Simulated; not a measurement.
**MoH+ (quintet): wave-function methods side by side at distance Mo1–H2 = 3.582 Å, def2-TZVP**

How much of the correlation energy of MoH+ (quintet) does each wave-function method recover here?

Program: an electronic-structure code, Gaussian basis. Level of theory: def2-TZVP, core rule «outside noble gas», up to 4 orbitals frozen. These are calculated values, not measurements.

Plan: UHF; CCSD(T) on natural orbitals of UHF; CCSD(T) on UHF; CISD; CCSDT(Q) on natural orbitals of UHF; CCSDT(Q) on UHF; CASSCF and MRCISD+Q, 6 electrons in 6 orbitals; CASSCF and NEVPT2, 6 electrons in 6 orbitals; Full CI.

29 further runs of the same task are left out: 18 for a known fault of the program, 11 that didn't finish.

## Step 1: The geometry

The geometry derives from a PBE0/def2-TZVP stationary point (not a proven minimum). One bond is set to the value named and the two fragments are kept rigid. No spin-orbit coupling is included. Elements past krypton take def2 core potentials.

2 atoms, charge 1, spin multiplicity 5.

Atoms are counted from 1 here; the program's logs count them from 0.

No contacts short enough for the rule that draws bonds.

In the tables R marks a restricted open-shell determinant and U an unrestricted one; 'pair' is the active space of 6 electrons in 6 orbitals; energies count from the table's Hartree-Fock row.

## Step 2: UHF

The input, in.yaml:

```yaml
crystal:
  periodic: [false, false, false]
  atoms:
    - {symbol: Mo, position_ang: [0.000000, 0.000000, 0.000000]}
    - {symbol: H, position_ang: [0.000000, 0.000000, 3.582000]}
basis:
  gaussian: {orbitals: def2-TZVP}
total_charge: 1
magnetization: {spin_polarized: true, initial_magnetization: 4}
hamiltonian: {xc: hf}
output: {orbitals: {seedname: orbitals}}
```

The run is started by

```bash
> dft run in.yaml --threads 1 --pin off --events-out ev --progress --plain --max-ram 2393MiB
```

Output:

```text
Functional definition: HF
  name "HF"
  cite "Fock, Z. Phys. 61, 126 (1930) doi:10.1007/BF01340294"
  parent pbe
  exchange = exact_x
  correlation = 0
504 factors; their error is unknown
mean field evaluation 1: about -1833.7951 eV, gradient 2.6e1 eV
mean field evaluation 2: about -1831.5082 eV, gradient 3.3e1 eV
mean field evaluation 4: about -1841.0350 eV, gradient 5.7e0 eV
mean field evaluation 8: about -1841.0349 eV, gradient 5.7e0 eV
mean field evaluation 16: about -1844.5046 eV, gradient 1.8e-3 eV
mean field evaluation 32: about -1840.8020 eV, gradient 1.4e1 eV
mean field evaluation 64: about -1844.5046 eV, gradient 5.7e-5 eV
mean field evaluation 96: about -1843.8556 eV, gradient 3.7e-1 eV
mean field evaluation 128: about -1842.1839 eV, gradient 1.2e0 eV
mean field evaluation 160: about -1840.2390 eV, gradient 1.6e0 eV
mean field evaluation 192: about -1841.2372 eV, gradient 7.3e-1 eV
mean field -1845.93219223 eV, -67.8367568467 hartree, gradient 1.6e-5 eV, S^2 6.998738; 6 other end points of the search recorded, 0 dependent functions left out
reference -1845.93219223 eV, -67.8367568467 hartree; 9, 5 occupied and 37, 41 virtual orbitals, 504 factors
Total energy: -1845.93219223 eV, -67.8367568467 hartree
```

It took 0.93 s on 1 thread of Arm Neoverse V1, shared host.

From the report: ⟨S²⟩ of the determinant 6.999 (pure quintet: 6.00). The determinant is far from a pure spin state, so its energy mixes those of several spin states (harmless only where they are near-degenerate, as at dissociation).

## Step 3: CCSD(T) on natural orbitals of UHF

The input, in.yaml:

```yaml
crystal:
  periodic: [false, false, false]
  atoms:
    - {symbol: Mo, position_ang: [0.000000, 0.000000, 0.000000]}
    - {symbol: H, position_ang: [0.000000, 0.000000, 3.582000]}
basis:
  gaussian: {orbitals: def2-TZVP}
total_charge: 1
magnetization: {spin_polarized: false, initial_magnetization: 4}
correlation: {method: ccsd_t, electrons: outside_noble_gas}
output: {forces: true}
```

Same command.

Output, shortened:

```text
Functional definition: HF
  name "HF"
  cite "Fock, Z. Phys. 61, 126 (1930) doi:10.1007/BF01340294"
  parent pbe
[...]
405 factors; integrals over basis functions are off by at most 3.6e-4 eV
[...]
mean field -1843.02018933 eV, -67.7297427140 hartree, gradient 1.2e-9 eV, S^2 6.000000; 37 other end points of the search recorded, 0 dependent functions left out
[...]
determinant -1843.02018933 eV, -67.7297427140 hartree, with singles and doubles -1844.83826638 eV, -67.7965558132 hartree
determinant -1843.01107723 eV, -67.7294078504 hartree, with singles and doubles -1844.83274308 eV, -67.7963528356 hartree
determinant -1843.00084941 eV, -67.7290319851 hartree, with singles and doubles -1844.82097445 eV, -67.7959203464 hartree
determinant -1842.47772412 eV, -67.7098074853 hartree, with singles and doubles -1844.49642988 eV, -67.7839935534 hartree
[...]
the reference fills the natural orbitals of an unrestricted determinant, so it is not stationary
unrestricted determinant -1845.93237424 eV, -67.8367635354 hartree, S^2 6.9987
4 core orbitals not correlated: weight in the atoms' cores, before any rotation towards them, 1.000 or more for the frozen orbitals, at most 0.000 for the correlated occupied ones
reference -1839.66457264 eV, -67.6064260752 hartree; 5, 1 occupied and 37, 41 virtual orbitals, 405 factors
second order -5.42473657 eV of doubles, -0.93271338 eV of singles
cycle   1  -7.60979343 eV  change    2.2e-6 eV  update   1.5e-6
[...]
cycle  10  -7.60978322 eV  change    7.4e-7 eV  update   2.7e-7
perturbative correction -0.01621538 eV, -0.0005959040 hartree
WARN: these amplitudes may be one of several solutions (largest doubles amplitude 0.04, level shift 9.61 eV)
[...]
Total energy: -1847.29057124 eV, -67.8866763545 hartree
Atom 0 at     0.000000     0.000000     0.000000 Å, force    -0.000000     0.000000     0.042152 eV/Å
Atom 1 at     0.000000     0.000000     3.582000 Å, force    -0.000000    -0.000000    -0.042152 eV/Å
Dipole moment:    -0.000000     0.000000    -0.050720 e Å
```

It took 19 s on 1 thread of Arm Neoverse V1, shared host.

From the report: correlation -7.6260 eV; T1 0.378; largest double amplitude 0.04. The report flags that the cluster equations may have other roots.

## Step 4: CCSD(T) on UHF

in.yaml: that of step 3 with these lines changed.

```diff
@@ -8,3 +8,3 @@
 total_charge: 1
-magnetization: {spin_polarized: false, initial_magnetization: 4}
+magnetization: {spin_polarized: true, initial_magnetization: 4}
 correlation: {method: ccsd_t, electrons: outside_noble_gas}
```

The command is unchanged.

Output, shortened:

```text
Functional definition: HF
  name "HF"
  cite "Fock, Z. Phys. 61, 126 (1930) doi:10.1007/BF01340294"
  parent pbe
[...]
405 factors; integrals over basis functions are off by at most 3.6e-4 eV
[...]
mean field -1845.93237424 eV, -67.8367635354 hartree, gradient 7.3e-6 eV, S^2 6.998738; 26 other end points of the search recorded, 0 dependent functions left out
determinant -1845.93237424 eV, -67.8367635354 hartree, with singles and doubles -1847.33690950 eV, -67.8883792541 hartree
determinant -1844.51082192 eV, -67.7845224514 hartree, with singles and doubles -1845.76689006 eV, -67.8306821039 hartree
determinant -1844.50912569 eV, -67.7844601160 hartree, with singles and doubles -1845.76647652 eV, -67.8306669066 hartree
determinant -1844.50478804 eV, -67.7843007103 hartree, with singles and doubles -1845.76111259 eV, -67.8304697857 hartree
[...]
determinant -1841.20751292 eV, -67.6631280844 hartree, with singles and doubles -1844.79961965 eV, -67.7951355720 hartree
4 core orbitals not correlated: weight in the atoms' cores, before any rotation towards them, 1.000 or more for the frozen orbitals, at most 0.000 for the correlated occupied ones
reference -1845.93237424 eV, -67.8367635354 hartree; 5, 1 occupied and 37, 41 virtual orbitals, 405 factors
second order -1.22030831 eV of doubles, -0.00000000 eV of singles
cycle   1  -1.40338457 eV  change   -1.7e-2 eV  update   4.2e-3
[...]
cycle  20  -1.40400490 eV  change   -1.2e-7 eV  update   7.7e-7
perturbative correction -0.00767833 eV, -0.0002821733 hartree
[...]
Total energy: -1847.34405746 eV, -67.8886419370 hartree
Atom 0 at     0.000000     0.000000     0.000000 Å, force    -0.000000    -0.000000     0.054507 eV/Å
Atom 1 at     0.000000     0.000000     3.582000 Å, force    -0.000000    -0.000000    -0.054507 eV/Å
Dipole moment:     0.000000    -0.000000    -0.051193 e Å
```

Run time: 8.5 s. Hardware: 1 thread of Arm Neoverse V1, shared host.

From the report: ⟨S²⟩ of the determinant 6.999 (pure quintet: 6.00); correlation -1.4117 eV; T1 0.003; largest double amplitude 0.04. The determinant is far from a pure spin state, so its energy mixes those of several spin states (harmless only where they are near-degenerate, as at dissociation).

## Step 5: CISD

The input, in.yaml:

```yaml
crystal:
  periodic: [false, false, false]
  atoms:
    - {symbol: Mo, position_ang: [0.000000, 0.000000, 0.000000]}
    - {symbol: H, position_ang: [0.000000, 0.000000, 3.582000]}
basis:
  gaussian: {orbitals: def2-TZVP}
total_charge: 1
magnetization: {spin_polarized: false, initial_magnetization: 4}
correlation: {active_space: {ras: {orbitals: [1, 4, 37], electrons: 6, max_holes: 2, max_particles: 2}, fixed_orbitals: true}}
```

Same command.

Output, shortened:

```text
Functional definition: HF
  name "HF"
  cite "Fock, Z. Phys. 61, 126 (1930) doi:10.1007/BF01340294"
  parent pbe
[...]
405 factors; integrals over basis functions are off by at most 3.6e-4 eV
[...]
mean field -1843.02018933 eV, -67.7297427140 hartree, gradient 1.2e-9 eV, S^2 6.000000; 18 other end points of the search recorded, 0 dependent functions left out
reference -1843.02018933 eV, -67.7297427140 hartree; 9, 5 occupied and 37, 41 virtual orbitals, 405 factors
state -1846.38270794 eV, -67.8533129936 hartree
Total energy: -1846.38270794 eV, -67.8533129936 hartree
```

Run time: 3.6 s. Hardware: 1 thread of Arm Neoverse V1, shared host.

From the report: 10,324 determinants.

## Step 6: CCSDT(Q) on natural orbitals of UHF

in.yaml: that of step 5 with these lines changed.

```diff
@@ -9,2 +9,2 @@
 magnetization: {spin_polarized: false, initial_magnetization: 4}
-correlation: {active_space: {ras: {orbitals: [1, 4, 37], electrons: 6, max_holes: 2, max_particles: 2}, fixed_orbitals: true}}
+correlation: {method: ccsdt_q, electrons: outside_noble_gas}
```

Launched as before.

Output, shortened:

```text
Functional definition: HF
  name "HF"
  cite "Fock, Z. Phys. 61, 126 (1930) doi:10.1007/BF01340294"
  parent pbe
[...]
658 factors; integrals over basis functions are off by at most 2.3e-7 eV
[...]
mean field -1843.02021450 eV, -67.7297436391 hartree, gradient 9.0e-10 eV, S^2 6.000000; 36 other end points of the search recorded, 0 dependent functions left out
[...]
determinant -1843.02021450 eV, -67.7297436391 hartree, with singles and doubles -1844.83877945 eV, -67.7965746681 hartree
determinant -1843.01109810 eV, -67.7294086175 hartree, with singles and doubles -1844.83471133 eV, -67.7964251676 hartree
determinant -1843.00087952 eV, -67.7290330915 hartree, with singles and doubles -1844.82113095 eV, -67.7959260978 hartree
determinant -1842.47775493 eV, -67.7098086173 hartree, with singles and doubles -1844.49599878 eV, -67.7839777108 hartree
[...]
determinant -1839.66457434 eV, -67.6064261375 hartree, with singles and doubles -1846.05790633 eV, -67.8413767545 hartree
determinant -1839.66457434 eV, -67.6064261375 hartree, with singles and doubles -1847.27436038 eV, -67.8860806164 hartree
the reference fills the natural orbitals of an unrestricted determinant, so it is not stationary
unrestricted determinant -1845.93237513 eV, -67.8367635681 hartree, S^2 6.9987
4 core orbitals not correlated: weight in the atoms' cores, before any rotation towards them, 1.000 or more for the frozen orbitals, at most 0.000 for the correlated occupied ones
reference -1839.66457434 eV, -67.6064261375 hartree; 5, 1 occupied and 37, 41 virtual orbitals, 658 factors
second order -5.42475286 eV of doubles, -0.93271098 eV of singles
cycle   1  -7.60977962 eV  change    6.4e-6 eV  update   9.0e-3
[...]
cycle 101  -7.62639768 eV  change    7.6e-8 eV  update   2.4e-8
perturbative correction -0.00125001 eV, -0.0000459371 hartree
WARN: these amplitudes may be one of several solutions (largest doubles amplitude 0.27, level shift 9.61 eV)
Total energy: -1847.29222203 eV, -67.8867370199 hartree
```

It took 90 s on 1 thread of Arm Neoverse V1, shared host; peak memory 0.29 GiB.

From the report: correlation -7.6276 eV; T1 0.311; largest double amplitude 0.27. The report flags that the cluster equations may have other roots.

[end of part 1 of 2]
